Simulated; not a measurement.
# TlIn: energies, forces and stress near the listed structure

A set of self-consistent runs on TlIn under swapped elements, distortions that keep the symmetry, to map its energy surface near the listed cell.

Computed with an electronic-structure code (DFT PBEsol, scalar-relativistic, plane waves, PAW, unless a step's input says otherwise).

## 1. The system as given

Symmetry: R-3m, No. 166, trigonal system. Conventional cell: a = 3.413 Å, b = 3.413 Å, c = 16.726 Å, α = 90.00°, β = 90.00°, γ = 120.00°. Tl (site symmetry -3m) has 6 Tl at 3.41 Å and 6 In at 3.41 Å as nearest neighbours. In (site symmetry -3m) has 6 In at 3.41 Å and 6 Tl at 3.41 Å as nearest neighbours.

As a file:

```
Tl In
1.0
     1.70640    0.98519    5.57543
    -1.70640    0.98519    5.57543
     0.00000   -1.97038    5.57543
Tl In
1 1
Cartesian
  0.0000 0.0000 8.3631
  0.0000 0.0000 0.0000
```

The structure comes from the Materials Project (structure only).

## 2. A change within the space group

Against the listed cell: strain xx, yy, zz, yz, xz, xy = +1.7, +1.7, -1.3, +0.0, +0.0, +0.0 %.

The input, input.yaml:

```yaml
crystal:
  lattice:
    - [1.7360182935, 1.0022906291, 5.5049525567]
    - [-1.7360182935, 1.0022906291, 5.5049525567]
    - [0.0, -2.0045812582, 5.5049525567]
  atoms:
    - { symbol: Tl, position: [0.5, 0.5, 0.5] }
    - { symbol: In, position: [0.0, 0.0, 0.0] }
basis:
  ecutwfc: 420
kpoints:
  mp_grid: { grid: [15, 15, 15] }
hamiltonian:
  xc: pbesol
scf:
  occupations: { method: gaussian, width: 0.1 }
output:
  forces: true
  stress: true
  eigenvalues: true
  populations: true
```

The run is started by

```
> dft run input.yaml --threads 1 --pin off --max-ram 1331MiB --backend cpu --events-out ev --progress --plain --runs-dir out
```

Log, shortened:

```text
Warning: RAYON_NUM_THREADS=1 ignored (pool sized by the plan → 1); use --threads N
[...]
Pseudopotentials: kind: paw
Pseudopotential: Tl, paw, valence charge 13, recommended cutoff 420 eV (normal), Tl.paw
Pseudopotential: In, paw, valence charge 13, recommended cutoff 420 eV (normal), In.paw
Functional definition: PBEsol
[...]
Crystal: 2 atoms, lattice volume = 57.472 Å³
Basis set: ecut = 420 eV, 1117 PW (Γ), FFT grids on a1−a3, a2−a3, a3, exchange–correlation on 48×48×80 points (8 copies of the dense FFT grid, shifted against one another)
Bands: 17, of which v1, the nominal top of the filled ones, is band 13 counted from 1 (12 counted from 0)
Symmetry: 12 space group operations
Space group: R-3m (ITA 166), of the structure as read, at distance tolerance 3.9e-5 Å
k-points: 344 of 3375
[...]
SCF iter   1: F=—  HF=-16821.030209 eV  |F-HF|=—  |Δ(HF+E_count)|=         —  Δρ=2.49e-3  dr2=4.11e-3  ethr=1.77e-3  ⟨swp⟩=6.0  Hψ=29497  notcnv=0
[...]
SCF iter   6: F=-16821.026145 eV  HF=-16821.026145 eV  |F-HF|=2.25e-8  |Δ(HF+E_count)|=   2.35e-7  Δρ=9.59e-6  dr2=4.53e-8  ethr=3.85e-10  ⟨swp⟩=4.0  Hψ=24538  notcnv=0
[...]
SCF converged after 6 iterations
Free energy (F): -16821.026145 eV
[...]
E sigma→0 (E₀):  -16821.023621 eV
Entropy (-TS):   -0.005047 eV (-2.524 meV/atom)
Fermi energy:    9.464303 eV
[...]
--- Forces (eV/Å), atoms counted from 1 ---
  atom   1  Tl    -0.00000000     0.00000000     0.00000000
  atom   2  In     0.00000000     0.00000000    -0.00000000
[...]
--- Stress (GPa, compression-positive) ---
       -2.390913       0.000000       0.000000
        0.000000      -2.390913      -0.000000
        0.000000      -0.000000      -1.683812
  P = ⅓ Tr σ = -2.1552 GPa (-21.552 kbar)
--- Band table (eV; the first three rows and the last of 344) ---
  k-point 0: bands = ["-5.0141", "-4.9571", "-4.9571", "-4.8463", "-4.8463", "-2.1062", "-1.9632", "-1.9632", "-1.7011", "-1.7011", "-0.0586", "5.0554", "6.6261", "17.0748", "17.0748", "19.2648", "19.2648"]
[...]
--- Löwdin populations: 2 sites ---
  site symbol       q [e]
     0     Tl     13.0500
     1     In     12.9144
  spilling = 0.001370 (of n_electrons = 26.000000)
```

Wall time 35 s (1 thread of an x86-64 CPU, shared host); peak memory 0.55 GiB.

Site by site:

```tsv
atom	Löwdin electrons
Tl1	13.05
In2	12.91
```

## 3. A distortion that keeps the symmetry

What differs from the listed cell: strain xx, yy, zz, yz, xz, xy = +0.1, +0.1, -5.9, +0.0, +0.0, +0.0 %.

The input, input.yaml:

```yaml
crystal:
  lattice:
    - [1.7076068122, 0.9858872527, 5.2448589366]
    - [-1.7076068122, 0.9858872527, 5.2448589366]
    - [0.0, -1.9717745054, 5.2448589366]
  atoms:
    - { symbol: Tl, position: [0.5, 0.5, 0.5] }
    - { symbol: In, position: [0.0, 0.0, 0.0] }
basis:
  ecutwfc: 420
kpoints:
  mp_grid: { grid: [15, 15, 15] }
hamiltonian:
  xc: pbesol
scf:
  occupations: { method: gaussian, width: 0.1 }
output:
  forces: true
  stress: true
  eigenvalues: true
```

The run is started by

```
> dft run input.yaml --threads 1 --pin off --max-ram 1331MiB --backend cpu --events-out ev --progress --plain --runs-dir out
```

Log, shortened:

```text
Warning: RAYON_NUM_THREADS=1 ignored (pool sized by the plan → 1); use --threads N
[...]
[... 4 set-up lines as earlier in the session ...]
[...]
Crystal: 2 atoms, lattice volume = 52.979 Å³
Basis set: ecut = 420 eV, 1037 PW (Γ), FFT grids on a1−a3, a2−a3, a3, exchange–correlation on 48×48×80 points (8 copies of the dense FFT grid, shifted against one another)
Bands: 17, of which v1, the nominal top of the filled ones, is band 13 counted from 1 (12 counted from 0)
[... 1 set-up line as earlier in the session ...]
Space group: R-3m (ITA 166), of the structure as read, at distance tolerance 3.8e-5 Å
k-points: 344 of 3375
[...]
SCF iter   1: F=—  HF=-16821.044110 eV  |F-HF|=—  |Δ(HF+E_count)|=         —  Δρ=2.66e-3  dr2=4.24e-3  ethr=1.77e-3  ⟨swp⟩=6.0  Hψ=29799  notcnv=0
[...]
SCF iter   7: F=-16821.039926 eV  HF=-16821.039926 eV  |F-HF|=8.64e-9  |Δ(HF+E_count)|=   4.04e-8  Δρ=5.10e-6  dr2=1.21e-8  ethr=3.85e-10  ⟨swp⟩=4.8  Hψ=18646  notcnv=0
[...]
SCF converged after 7 iterations
Free energy (F): -16821.039926 eV
[...]
E sigma→0 (E₀):  -16821.037369 eV
Entropy (-TS):   -0.005113 eV (-2.556 meV/atom)
Fermi energy:    10.639700 eV
[...]
--- Forces (eV/Å), atoms counted from 1 ---
  atom   1  Tl    -0.00000000     0.00000000     0.00000000
  atom   2  In    -0.00000000    -0.00000000     0.00000000
[...]
--- Stress (GPa, compression-positive) ---
        0.543130      -0.000000      -0.000000
       -0.000000       0.543130       0.000000
       -0.000000       0.000000       1.682081
  P = ⅓ Tr σ = 0.9228 GPa (9.228 kbar)
--- Band table (eV; the first three rows and the last of 344) ---
  k-point 0: bands = ["-3.9437", "-3.8716", "-3.8716", "-3.7495", "-3.7495", "-1.0937", "-0.9129", "-0.9129", "-0.6197", "-0.6197", "0.5301", "6.5648", "7.5618", "18.3489", "18.3489", "20.7874", "20.8165"]
[...]
```

It took 30 s on 1 thread of an x86-64 CPU, shared host; peak memory 0.55 GiB.

## 4. One element swapped, cell strained: In → Ga, first probe

What differs from the listed cell: Ga takes all sites of In, and lengths are scaled by 0.958 as a first guess of the size; strain xx, yy, zz, yz, xz, xy = +3.9, +3.9, +3.9, +0.0, +0.0, +0.0 %.

The input, input.yaml:

```yaml
crystal:
  lattice:
    - [1.6989453996, 0.9808865838, 5.5510844469]
    - [-1.6989453996, 0.9808865838, 5.5510844469]
    - [0.0, -1.9617731675, 5.5510844469]
  atoms:
    - { symbol: Tl, position: [0.5, 0.5, 0.5] }
    - { symbol: Ga, position: [0.0, 0.0, 0.0] }
basis:
  ecutwfc: 420
kpoints:
  mp_grid: { grid: [6, 6, 6] }
hamiltonian:
  xc: pbesol
scf:
  occupations: { method: gaussian, width: 0.1 }
output:
  forces: true
  stress: true
  eigenvalues: true
```

The run is started by

```
> dft run input.yaml --threads 1 --pin off --max-ram 1331MiB --backend cpu --events-out ev --progress --plain --runs-dir out
```

Log, shortened:

```text
[...]
SCF converged after 7 iterations
Free energy (F): -15038.454593 eV
[...]
E sigma→0 (E₀):  -15038.449033 eV
Entropy (-TS):   -0.011121 eV (-5.561 meV/atom)
Fermi energy:    7.840282 eV
[...]
--- Forces (eV/Å), atoms counted from 1 ---
  atom   1  Tl     0.00000000     0.00000000    -0.00000000
  atom   2  Ga     0.00000000     0.00000000    -0.00000000
[...]
--- Stress (GPa, compression-positive) ---
       -4.506441      -0.000000       0.000000
       -0.000000      -4.506441      -0.000000
        0.000000      -0.000000      -5.311710
  P = ⅓ Tr σ = -4.7749 GPa (-47.749 kbar)
--- Band table (eV; the first three rows and the last of 32) ---
  k-point 0: bands = ["-6.8563", "-6.8257", "-6.8257", "-6.7958", "-6.7958", "-3.6243", "-3.4656", "-3.4656", "-3.1448", "-3.1448", "-1.5113", "2.9947", "5.2223", "15.1698", "15.1698", "17.3105", "18.1684"]
[...]
```

Wall time 4.3 s (1 thread of an x86-64 CPU, shared host); peak memory 0.35 GiB.

## 5. One element swapped, cell strained: In → Ga

Changes to input.yaml since step 4:

```diff
@@ -11,3 +11,3 @@
 kpoints:
-  mp_grid: { grid: [6, 6, 6] }
+  mp_grid: { grid: [15, 15, 15] }
 hamiltonian:
@@ -20 +20,2 @@
   eigenvalues: true
+  populations: true
```

The run is started by

```
> dft run input.yaml --threads 1 --pin off --max-ram 1331MiB --backend cpu --events-out ev --progress --plain --runs-dir out
```

Log, shortened:

```text
Warning: RAYON_NUM_THREADS=1 ignored (pool sized by the plan → 1); use --threads N
[...]
[... 2 set-up lines as earlier in the session ...]
Pseudopotential: Ga, paw, valence charge 13, recommended cutoff 420 eV (normal), Ga.paw
[... 1 set-up line as earlier in the session ...]
[...]
Crystal: 2 atoms, lattice volume = 55.504 Å³
Basis set: ecut = 420 eV, 1081 PW (Γ), FFT grids on a1−a3, a2−a3, a3, exchange–correlation on 48×48×80 points (8 copies of the dense FFT grid, shifted against one another)
Bands: 17, of which v1, the nominal top of the filled ones, is band 13 counted from 1 (12 counted from 0)
[... 2 set-up lines as earlier in the session ...]
k-points: 344 of 3375
[...]
SCF converged after 6 iterations
Free energy (F): -15038.454223 eV
[...]
E sigma→0 (E₀):  -15038.451487 eV
Entropy (-TS):   -0.005474 eV (-2.737 meV/atom)
Fermi energy:    7.903780 eV
[...]
--- Forces (eV/Å), atoms counted from 1 ---
  atom   1  Tl    -0.00000000     0.00000000     0.00000000
  atom   2  Ga    -0.00000000    -0.00000000    -0.00000000
[...]
--- Stress (GPa, compression-positive) ---
       -4.608106      -0.000000       0.000000
       -0.000000      -4.608106      -0.000000
        0.000000      -0.000000      -5.148186
  P = ⅓ Tr σ = -4.7881 GPa (-47.881 kbar)
--- Band table (eV; the first three rows and the last of 344) ---
  k-point 0: bands = ["-6.8543", "-6.8276", "-6.8276", "-6.7947", "-6.7947", "-3.6210", "-3.4662", "-3.4662", "-3.1418", "-3.1418", "-1.5100", "2.9946", "5.2253", "15.1689", "15.1689", "17.3135", "18.1693"]
[...]
--- Löwdin populations: 2 sites ---
  site symbol       q [e]
     0     Tl     12.9707
     1     Ga     12.9970
  spilling = 0.001243 (of n_electrons = 26.000000)
```

It took 37 s on 1 thread of an x86-64 CPU, shared host; peak memory 0.55 GiB.

Site by site:

```tsv
atom	Löwdin electrons
Tl1	12.97
Ga2	13.00
```

## 6. A change within the space group

What differs from the listed cell: strain xx, yy, zz, yz, xz, xy = +0.8, +0.8, +9.8, +0.0, +0.0, +0.0 %.

The input, input.yaml:

```yaml
crystal:
  lattice:
    - [1.7204218407, 0.9932860129, 6.1230442765]
    - [-1.7204218407, 0.9932860129, 6.1230442765]
    - [0.0, -1.9865720257, 6.1230442765]
  atoms:
    - { symbol: Tl, position: [0.5, 0.5, 0.5] }
    - { symbol: In, position: [0.0, 0.0, 0.0] }
basis:
  ecutwfc: 420
kpoints:
  mp_grid: { grid: [15, 15, 15] }
hamiltonian:
  xc: pbesol
scf:
  occupations: { method: gaussian, width: 0.1 }
output:
  forces: true
  stress: true
  eigenvalues: true
```

The run is started by

```
> dft run input.yaml --threads 1 --pin off --max-ram 1331MiB --backend cpu --events-out ev --progress --plain --runs-dir out
```

Log, shortened:

```text
Warning: RAYON_NUM_THREADS=1 ignored (pool sized by the plan → 1); use --threads N
[...]
[... 4 set-up lines as earlier in the session ...]
[...]
Crystal: 2 atoms, lattice volume = 62.781 Å³
Basis set: ecut = 420 eV, 1245 PW (Γ), FFT grids on a1−a3, a2−a3, a3, exchange–correlation on 48×48×90 points (8 copies of the dense FFT grid, shifted against one another)
Bands: 17, of which v1, the nominal top of the filled ones, is band 13 counted from 1 (12 counted from 0)
[... 1 set-up line as earlier in the session ...]
Space group: R-3m (ITA 166), of the structure as read, at distance tolerance 4.0e-5 Å
k-points: 344 of 3375
[...]
SCF iter   1: F=—  HF=-16820.913694 eV  |F-HF|=—  |Δ(HF+E_count)|=         —  Δρ=2.35e-3  dr2=4.17e-3  ethr=1.77e-3  ⟨swp⟩=6.0  Hψ=29226  notcnv=0
[...]
SCF iter   6: F=-16820.909926 eV  HF=-16820.909926 eV  |F-HF|=2.59e-8  |Δ(HF+E_count)|=   9.53e-8  Δρ=9.43e-6  dr2=5.29e-8  ethr=3.85e-10  ⟨swp⟩=3.9  Hψ=24558  notcnv=0
[...]
SCF converged after 6 iterations
Free energy (F): -16820.909926 eV
[...]
E sigma→0 (E₀):  -16820.906829 eV
Entropy (-TS):   -0.006194 eV (-3.097 meV/atom)
Fermi energy:    8.322772 eV
[...]
--- Forces (eV/Å), atoms counted from 1 ---
  atom   1  Tl     0.00000000    -0.00000000     0.00000000
  atom   2  In     0.00000000    -0.00000000     0.00000000
[...]
--- Stress (GPa, compression-positive) ---
       -3.718442       0.000000       0.000000
        0.000000      -3.718442      -0.000000
       -0.000000      -0.000000      -4.452843
  P = ⅓ Tr σ = -3.9632 GPa (-39.632 kbar)
--- Band table (eV; the first three rows and the last of 344) ---
  k-point 0: bands = ["-6.1235", "-6.0587", "-6.0587", "-5.9387", "-5.9387", "-3.2120", "-3.0650", "-3.0650", "-2.7823", "-2.7823", "-0.6724", "2.9072", "5.5316", "15.9587", "16.6871", "16.6871", "18.3382"]
[...]
```

Wall time 32 s (1 thread of an x86-64 CPU, shared host); peak memory 0.59 GiB.

## 7. One element swapped, cell strained: In → Ga, first probe

What differs from the listed cell: Ga takes all sites of In, and lengths are scaled by 0.958 as a first guess of the size; strain xx, yy, zz, yz, xz, xy = -0.5, -0.5, -9.5, +0.0, +0.0, +0.0 %.

The input, input.yaml:

```yaml
crystal:
  lattice:
    - [1.6272812574, 0.939511272, 4.8361234895]
    - [-1.6272812574, 0.939511272, 4.8361234895]
    - [0.0, -1.879022544, 4.8361234895]
  atoms:
    - { symbol: Tl, position: [0.5, 0.5, 0.5] }
    - { symbol: Ga, position: [0.0, 0.0, 0.0] }
basis:
  ecutwfc: 420
kpoints:
  mp_grid: { grid: [6, 6, 6] }
hamiltonian:
  xc: pbesol
scf:
  occupations: { method: gaussian, width: 0.1 }
output:
  forces: true
  stress: true
  eigenvalues: true
```

The run is started by

```
> dft run input.yaml --threads 1 --pin off --max-ram 1331MiB --backend cpu --events-out ev --progress --plain --runs-dir out
```

Log, shortened:

```text
[...]
SCF converged after 7 iterations
Free energy (F): -15038.607889 eV
[...]
E sigma→0 (E₀):  -15038.605280 eV
Entropy (-TS):   -0.005219 eV (-2.609 meV/atom)
Fermi energy:    11.014495 eV
[...]
--- Forces (eV/Å), atoms counted from 1 ---
  atom   1  Tl    -0.00000000     0.00000000     0.00000000
  atom   2  Ga    -0.00000000     0.00000000    -0.00000000
[...]
--- Stress (GPa, compression-positive) ---
        3.925378      -0.000000       0.000000
       -0.000000       3.925378       0.000000
        0.000000       0.000000       2.141557
  P = ⅓ Tr σ = 3.3308 GPa (33.308 kbar)
--- Band table (eV; the first three rows and the last of 32) ---
  k-point 0: bands = ["-3.9303", "-3.8770", "-3.8770", "-3.8399", "-3.8399", "-1.0316", "-0.7556", "-0.7556", "-0.3318", "-0.3318", "-0.0586", "7.1255", "7.6863", "18.5038", "18.5038", "21.5509", "22.4156"]
[...]
```

Run time: 3.6 s. Hardware: 1 thread of an x86-64 CPU, shared host; peak memory 0.34 GiB.

## 8. Summary of results

| step | case | energy (meV/atom) | pressure (GPa) | largest force (eV/Å) | gap on the mesh (eV) |
| --- | --- | --- | --- | --- | --- |
| 2 | a change within the space group | +0.0 | -2.2 | 0.00 | 0.00 |
| 3 | a distortion that keeps the symmetry | -6.9 | 0.9 | 0.00 | 0.00 |
| 5 | one element swapped, cell strained: In → Ga | n/a | -4.8 | 0.00 | 0.00 |
| 6 | a change within the space group | +58.4 | -4.0 | 0.00 | 0.00 |

Energies are counted from step 2, with the smearing taken to zero. Other atoms or functionals have another zero of energy (n/a). A gap of 0.00 means none on the mesh at this level.

What this shows: The distorted cells of the listed formula and level show no gap on the mesh. Spin-orbit coupling is left out for Tl.
